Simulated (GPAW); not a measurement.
The system is As2Se.

```
CELL_PARAMETERS angstrom
-3.52942 3.52942 2.65357
3.52942 -3.52942 2.65357
3.52942 3.52942 -2.65357
ATOMIC_POSITIONS crystal
Se 0.25000 0.75000 0.50000
Se 0.50000 0.50000 0.00000
As 0.87500 0.12500 0.25000
As 0.87500 0.62500 0.75000
As 0.37500 0.12500 0.25000
As 0.87500 0.12500 0.75000
```

The cell comes from a database or a generator and needn't be the stable form of this composition.

| Property | Result |
| --- | --- |
| Program | GPAW 26.7.0 |
| Task | relaxation of cell and atoms |
| Functional | PBEsol |
| Potentials or basis | PAW data sets generated in the run's folder for this functional |
| Cutoff | 600 eV |
| Basis | pw |
| k mesh | 5 × 5 × 5 |
| Occupations | fermi-dirac, width 0.05 eV |
| Spin | no spin polarisation |

At the start: pressure -3.1 GPa; volume 22.04 Å³/atom.

Task: Where does the relaxation end?

Result: Over 9 steps the energy falls by 9.6 meV/atom and the volume is 21.08 Å³/atom (-4.3 %); space group I4_1/amd (No. 141, to 0.05 Å).

Step by step:
```
step  energy change (eV)  largest force (eV/Å)  pressure (GPa)  volume (Å³)
   1              0.0000                0.0000           -3.13       132.22
   2             -0.0076                0.0000           -2.92       131.81
   3             -0.0546                0.0000            0.15       126.55
   4             -0.0549                0.0001           -0.01       126.80
   5             -0.0551                0.0000           -0.09       126.90
   6             -0.0560                0.0000           -0.27       127.09
   7             -0.0568                0.0001           -0.31       127.04
   8             -0.0574                0.0001           -0.18       126.73
   9             -0.0575                0.0001           -0.04       126.49
```

Final structure:
```cif
data_structure
_symmetry_space_group_name_H-M 'P 1'
_symmetry_Int_Tables_number 1
_cell_length_a 5.5622
_cell_length_b 5.5622
_cell_length_c 5.5622
_cell_angle_alpha 102.989
_cell_angle_beta 102.989
_cell_angle_gamma 123.399
_cell_volume 126.49
loop_
_atom_site_label
_atom_site_type_symbol
_atom_site_fract_x
_atom_site_fract_y
_atom_site_fract_z
_atom_site_occupancy
Se1 Se 0.25000 0.75000 0.50000 1
Se2 Se 0.50000 0.50000 0.00000 1
As1 As 0.87500 0.12500 0.25000 1
As2 As 0.87500 0.62500 0.75000 1
As3 As 0.37500 0.12500 0.25000 1
As4 As 0.87500 0.12500 0.75000 1
```

Caveat: the real-space grid changes only in steps as the cell moves.

The PBEsol cell relaxation behind this (6 atoms in its input) took 2.5 min of wall time on one thread of Intel Xeon 6975P-C (Granite Rapids). The host was shared with other jobs, which can slow a run.
